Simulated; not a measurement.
# CH₇AlOSi: a few dozen steps of dynamics

Aim: follow CH₇AlOSi for 30 steps with a Nosé-Hoover thermostat (1500 K) and see how far bonds stretch and how energy moves between motion and potential.

Program: an electronic-structure code, Gaussian basis. Level of theory: BLYP/6-31G*. These are calculated values, not measurements.

## (1) The geometry

The geometry comes from an earlier relaxation with PBE0-D4 in a triple-zeta def2 set; it is a stationary point, not always the lowest conformer.

SMILES `CO[SiH2][AlH2]`, 11 atoms, charge 0, spin multiplicity 1.

Atoms are counted from 1 here; the program's logs count them from 0.

Bond lengths: C1–O2 1.409 Å, C1–H5 1.092 Å, C1–H6 1.097 Å, C1–H7 1.097 Å, O2–Si3 1.654 Å, Si3–Al4 2.459 Å, Si3–H8 1.500 Å, Si3–H9 1.500 Å, Al4–H10 1.588 Å, Al4–H11 1.591 Å. Angles: O2–C1–H5 108.4°, O2–C1–H6 111.4°, O2–C1–H7 111.4°, H5–C1–H6 108.6°, H5–C1–H7 108.6°, H6–C1–H7 108.4°, C1–O2–Si3 121.6°, O2–Si3–Al4 108.9°, O2–Si3–H8 109.6°, O2–Si3–H9 109.5°, Al4–Si3–H8 112.1°, Al4–Si3–H9 112.1°, H8–Si3–H9 104.5°, Si3–Al4–H10 122.1°, Si3–Al4–H11 118.8°, H10–Al4–H11 119.1°.

## (2) The run

Contents of in.yaml:

```yaml
crystal:
  periodic: [false, false, false]
  atoms:
    - {symbol: C, position_ang: [0.658438, 1.980611, -0.380575]}
    - {symbol: O, position_ang: [-0.088620, 0.791662, -0.494169]}
    - {symbol: Si, position_ang: [0.220458, -0.519978, 0.465606]}
    - {symbol: Al, position_ang: [-1.348423, -2.320697, -0.117992]}
    - {symbol: H, position_ang: [0.272192, 2.701010, -1.104017]}
    - {symbol: H, position_ang: [1.720375, 1.807703, -0.592870]}
    - {symbol: H, position_ang: [0.571899, 2.413457, 0.623378]}
    - {symbol: H, position_ang: [1.650751, -0.939946, 0.297392]}
    - {symbol: H, position_ang: [0.113207, -0.122519, 1.908177]}
    - {symbol: H, position_ang: [-2.446901, -2.147060, -1.251021]}
    - {symbol: H, position_ang: [-1.257977, -3.701341, 0.666691]}
basis:
  gaussian: {orbitals: "6-31G*"}
hamiltonian: {xc: {name: BLYP}}
md: {timestep: 1 fs, n_steps: 30, ensemble: nvt_nose_hoover, temperature: 1500, initial_velocities: maxwell_boltzmann, seed: 909}
```

Command:

```sh
dft run in.yaml --threads 2 --pin off --events-out ev --progress --plain --max-ram 4352MiB
```

Standard output:

```text
Functional definition: BLYP
  name "BLYP"
  cite "Becke, Phys. Rev. A 38, 3098 (1988) doi:10.1103/PhysRevA.38.3098"
  cite "Lee, Yang & Parr, Phys. Rev. B 37, 785 (1988) doi:10.1103/PhysRevB.37.785"
  parameter beta = 0.0042
  parameter a = 0.04918
  parameter b = 0.132
  parameter c = 0.2533
  parameter d = 0.349
  exchange = b88_x(beta = beta)
  correlation = lyp_c(a = a, b = b, c = c, d = d)
1028 factors; their error is unknown
mean field evaluation 1: about -17663.3327 eV, gradient 5.6e1 eV
mean field evaluation 2: about -17589.5666 eV, gradient 1.6e2 eV
mean field evaluation 4: about -17669.8165 eV, gradient 1.1e1 eV
mean field evaluation 8: about -17670.1367 eV, gradient 2.1e-1 eV
mean field evaluation 16: about -17670.0702 eV, gradient 5.1e-5 eV
mean field -17670.07019224 eV, -649.3631023610 hartree, gradient 5.1e-5 eV, S^2 0.000000; 0 other end points of the search recorded, 0 dependent functions left out
the calculation of the forces begins
reference -17670.07058459 eV, -649.3631167795 hartree; 24, 24 occupied and 58, 58 virtual orbitals, 1028 factors
md step     0: t =     0.00 fs  T =  1500.0 K  F+E_penalty+E_count = -17670.07019224 eV  E_kin = 1.745010 eV  conserved = -17668.32518225 eV  (26 SCF iters)
these checks for a lower state are left out or cut short: starts, cluster_reference, orbital_swaps, neighbouring_geometries, increment
1028 factors; their error is unknown
mean field -17669.85764265 eV, -649.3552913076 hartree, gradient 2.3e-5 eV, S^2 0.000000; 0 other end points of the search recorded, 0 dependent functions left out
the calculation of the forces begins
reference -17669.85803359 eV, -649.3553056746 hartree; 24, 24 occupied and 58, 58 virtual orbitals, 1028 factors
md step     1: t =     1.00 fs  T =  1326.6 K  F+E_penalty+E_count = -17669.85764265 eV  E_kin = 1.543254 eV  conserved = -17668.31439355 eV  (28 SCF iters)
these checks for a lower state are left out or cut short: starts, cluster_reference, orbital_swaps, neighbouring_geometries, increment
1028 factors; their error is unknown
mean field -17669.41046691 eV, -649.3388579025 hartree, gradient 2.6e-5 eV, S^2 0.000000; 0 other end points of the search recorded, 0 dependent functions left out
the calculation of the forces begins
reference -17669.41085733 eV, -649.3388722501 hartree; 24, 24 occupied and 58, 58 virtual orbitals, 1028 factors
md step     2: t =     2.00 fs  T =   960.2 K  F+E_penalty+E_count = -17669.41046691 eV  E_kin = 1.117068 eV  conserved = -17668.29343970 eV  (29 SCF iters)
[... from here on, the SCF cycles and remarks between the steps are left out ...]
md step     3: t =     3.00 fs  T =   642.8 K  F+E_penalty+E_count = -17669.03269327 eV  E_kin = 0.747798 eV  conserved = -17668.28502509 eV  (29 SCF iters)
md step     4: t =     4.00 fs  T =   493.7 K  F+E_penalty+E_count = -17668.86206300 eV  E_kin = 0.574316 eV  conserved = -17668.28801459 eV  (29 SCF iters)
md step     5: t =     5.00 fs  T =   484.9 K  F+E_penalty+E_count = -17668.85698120 eV  E_kin = 0.564150 eV  conserved = -17668.29329440 eV  (29 SCF iters)
md step     6: t =     6.00 fs  T =   542.4 K  F+E_penalty+E_count = -17668.92789932 eV  E_kin = 0.630961 eV  conserved = -17668.29768813 eV  (29 SCF iters)
md step     7: t =     7.00 fs  T =   605.2 K  F+E_penalty+E_count = -17669.00117836 eV  E_kin = 0.704001 eV  conserved = -17668.29833290 eV  (29 SCF iters)
md step     8: t =     8.00 fs  T =   663.5 K  F+E_penalty+E_count = -17669.06438408 eV  E_kin = 0.771905 eV  conserved = -17668.29417214 eV  (29 SCF iters)
md step     9: t =     9.00 fs  T =   760.5 K  F+E_penalty+E_count = -17669.17435159 eV  E_kin = 0.884742 eV  conserved = -17668.29199784 eV  (29 SCF iters)
md step    10: t =    10.00 fs  T =   905.5 K  F+E_penalty+E_count = -17669.35198930 eV  E_kin = 1.053374 eV  conserved = -17668.30191192 eV  (28 SCF iters)
md step    11: t =    11.00 fs  T =   984.9 K  F+E_penalty+E_count = -17669.45639356 eV  E_kin = 1.145784 eV  conserved = -17668.31502672 eV  (28 SCF iters)
md step    12: t =    12.00 fs  T =   871.8 K  F+E_penalty+E_count = -17669.31918328 eV  E_kin = 1.014188 eV  conserved = -17668.31058812 eV  (28 SCF iters)
md step    13: t =    13.00 fs  T =   643.4 K  F+E_penalty+E_count = -17669.03005894 eV  E_kin = 0.748539 eV  conserved = -17668.28814765 eV  (29 SCF iters)
md step    14: t =    14.00 fs  T =   553.9 K  F+E_penalty+E_count = -17668.91567203 eV  E_kin = 0.644360 eV  conserved = -17668.27883718 eV  (29 SCF iters)
md step    15: t =    15.00 fs  T =   711.4 K  F+E_penalty+E_count = -17669.11228032 eV  E_kin = 0.827602 eV  conserved = -17668.29324738 eV  (29 SCF iters)
md step    16: t =    16.00 fs  T =   963.8 K  F+E_penalty+E_count = -17669.41764899 eV  E_kin = 1.121275 eV  conserved = -17668.30642847 eV  (29 SCF iters)
md step    17: t =    17.00 fs  T =  1130.7 K  F+E_penalty+E_count = -17669.61295937 eV  E_kin = 1.315423 eV  conserved = -17668.30953689 eV  (28 SCF iters)
md step    18: t =    18.00 fs  T =  1142.0 K  F+E_penalty+E_count = -17669.62245608 eV  E_kin = 1.328556 eV  conserved = -17668.30808152 eV  (28 SCF iters)
md step    19: t =    19.00 fs  T =  1012.9 K  F+E_penalty+E_count = -17669.46397993 eV  E_kin = 1.178349 eV  conserved = -17668.30194701 eV  (30 SCF iters)
md step    20: t =    20.00 fs  T =   829.9 K  F+E_penalty+E_count = -17669.23952079 eV  E_kin = 0.965506 eV  conserved = -17668.29222854 eV  (30 SCF iters)
md step    21: t =    21.00 fs  T =   712.3 K  F+E_penalty+E_count = -17669.09755010 eV  E_kin = 0.828660 eV  conserved = -17668.28877390 eV  (29 SCF iters)
md step    22: t =    22.00 fs  T =   706.0 K  F+E_penalty+E_count = -17669.09381110 eV  E_kin = 0.821311 eV  conserved = -17668.29400890 eV  (28 SCF iters)
md step    23: t =    23.00 fs  T =   754.7 K  F+E_penalty+E_count = -17669.15452487 eV  E_kin = 0.877928 eV  conserved = -17668.29987363 eV  (29 SCF iters)
md step    24: t =    24.00 fs  T =   791.3 K  F+E_penalty+E_count = -17669.19372559 eV  E_kin = 0.920509 eV  conserved = -17668.29845806 eV  (29 SCF iters)
md step    25: t =    25.00 fs  T =   820.1 K  F+E_penalty+E_count = -17669.22151837 eV  E_kin = 0.954055 eV  conserved = -17668.29484484 eV  (29 SCF iters)
md step    26: t =    26.00 fs  T =   865.3 K  F+E_penalty+E_count = -17669.27503944 eV  E_kin = 1.006650 eV  conserved = -17668.29810426 eV  (29 SCF iters)
md step    27: t =    27.00 fs  T =   888.7 K  F+E_penalty+E_count = -17669.30462568 eV  E_kin = 1.033883 eV  conserved = -17668.30297667 eV  (29 SCF iters)
md step    28: t =    28.00 fs  T =   826.7 K  F+E_penalty+E_count = -17669.23301673 eV  E_kin = 0.961747 eV  conserved = -17668.30605601 eV  (29 SCF iters)
md step    29: t =    29.00 fs  T =   647.3 K  F+E_penalty+E_count = -17669.02019840 eV  E_kin = 0.753010 eV  conserved = -17668.30424959 eV  (29 SCF iters)
these checks for a lower state are left out or cut short: starts, cluster_reference, orbital_swaps, neighbouring_geometries, increment
1028 factors; their error is unknown
mean field -17668.72253013 eV, -649.3135766921 hartree, gradient 2.6e-5 eV, S^2 0.000000; 0 other end points of the search recorded, 0 dependent functions left out
the calculation of the forces begins
reference -17668.72293091 eV, -649.3135914203 hartree; 24, 24 occupied and 58, 58 virtual orbitals, 1028 factors
1028 factors; their error is unknown
mean field evaluation 256: about -17668.7925 eV, gradient 2.4e-1 eV
mean field -17668.72253013 eV, -649.3135766921 hartree, gradient 2.6e-5 eV, S^2 0.000000; 1 other end points of the search recorded, 0 dependent functions left out
the calculation of the forces begins
reference -17668.72293091 eV, -649.3135914203 hartree; 24, 24 occupied and 58, 58 virtual orbitals, 1028 factors
md step    30: t =    30.00 fs  T =   405.0 K  F+E_penalty+E_count = -17668.72253013 eV  E_kin = 0.471100 eV  conserved = -17668.29018709 eV  (27 SCF iters)
Total energy: -17668.72293091 eV, -649.3135914203 hartree
Atom 0 at     0.525580     2.152182    -0.428225 Å, force     1.134535    -2.590579     2.626747 eV/Å
Atom 1 at    -0.023018     0.764819    -0.609634 Å, force     0.800695    -0.566300     1.540069 eV/Å
Atom 2 at     0.290063    -0.644635     0.573825 Å, force    -3.484484     3.780934    -1.764519 eV/Å
Atom 3 at    -1.387024    -2.258039    -0.136908 Å, force    -0.930087    -1.040132    -0.821317 eV/Å
Atom 4 at    -0.078537     2.763950    -1.064000 Å, force    -0.865150     1.024443     0.215297 eV/Å
Atom 5 at     1.557433     2.260816    -0.760706 Å, force     0.570662    -0.380375    -0.760014 eV/Å
Atom 6 at     0.722383     2.338289     0.731431 Å, force    -1.362906     0.442845    -1.887732 eV/Å
Atom 7 at     1.508863    -1.164435     0.333598 Å, force     3.521312    -1.484431    -0.546985 eV/Å
Atom 8 at     0.305110    -0.163816     1.975352 Å, force    -0.106594     0.122555     0.427725 eV/Å
Atom 9 at    -2.268458    -2.296159    -1.745234 Å, force     0.873466     0.058818     1.706893 eV/Å
Atom 10 at    -1.487485    -3.549652     0.968844 Å, force    -0.151448     0.632221    -0.736165 eV/Å
Dipole moment:     0.164296     0.110011     0.213075 e Å
```

Wall time 55 s (2 threads of Arm Neoverse V1, shared host).

## (3) The trajectory

One row in 2; energies are counted from the first frame:

| time (fs) | T (K) | potential (meV) | conserved (meV) | Si3–H8 (Å) |
| --- | --- | --- | --- | --- |
| 0.0 | 1500 | 0.0 | 0.00 | 1.500 |
| 2.0 | 960 | 659.7 | 31.74 | 1.661 |
| 4.0 | 494 | 1208.1 | 37.17 | 1.764 |
| 6.0 | 542 | 1142.3 | 27.49 | 1.785 |
| 8.0 | 664 | 1005.8 | 31.01 | 1.717 |
| 10.0 | 905 | 718.2 | 23.27 | 1.574 |
| 12.0 | 872 | 751.0 | 14.59 | 1.407 |
| 14.0 | 554 | 1154.5 | 46.34 | 1.326 |
| 16.0 | 964 | 652.5 | 18.75 | 1.414 |
| 18.0 | 1142 | 447.7 | 17.10 | 1.584 |
| 20.0 | 830 | 830.7 | 32.95 | 1.725 |
| 22.0 | 706 | 976.4 | 31.17 | 1.792 |
| 24.0 | 791 | 876.5 | 26.72 | 1.771 |
| 26.0 | 865 | 795.2 | 27.08 | 1.665 |
| 28.0 | 827 | 837.2 | 19.13 | 1.498 |
| 30.0 | 405 | 1347.7 | 35.00 | 1.347 |

Positions (Å) and forces (eV/Å) at 30.0 fs:

```xyz
11

C     0.526    2.152   -0.428    1.135   -2.591    2.627
O    -0.023    0.765   -0.610    0.801   -0.566    1.540
Si    0.290   -0.645    0.574   -3.484    3.781   -1.765
Al   -1.387   -2.258   -0.137   -0.930   -1.040   -0.821
H    -0.079    2.764   -1.064   -0.865    1.024    0.215
H     1.557    2.261   -0.761    0.571   -0.380   -0.760
H     0.722    2.338    0.731   -1.363    0.443   -1.888
H     1.509   -1.164    0.334    3.521   -1.484   -0.547
H     0.305   -0.164    1.975   -0.107    0.123    0.428
H    -2.268   -2.296   -1.745    0.873    0.059    1.707
H    -1.487   -3.550    0.969   -0.151    0.632   -0.736
```

## (4) Summary of results

| quantity | value |
| --- | --- |
| length | 30 steps of 1.0 fs |
| temperature, first and last frame | 1500, 405 K |
| temperature, second half | mean 826 K, from 405 to 1142 K |
| swing of the potential | 1348 meV |
| largest change of the conserved energy | 46.34 meV |
| range of Si3–H8 | 1.326 to 1.793 Å |

From 1500 K at the start the temperature swings between 405 and 1500 K: with 11 atoms it has no steady value yet; starting near a minimum, about half of the kinetic energy flows into the potential. The conserved energy moves by 46.34 meV, 3.4 % of the potential's swing. Si3–H8 swings most, by 0.47 Å; no bond breaks. A run of 30 fs gives no averages.
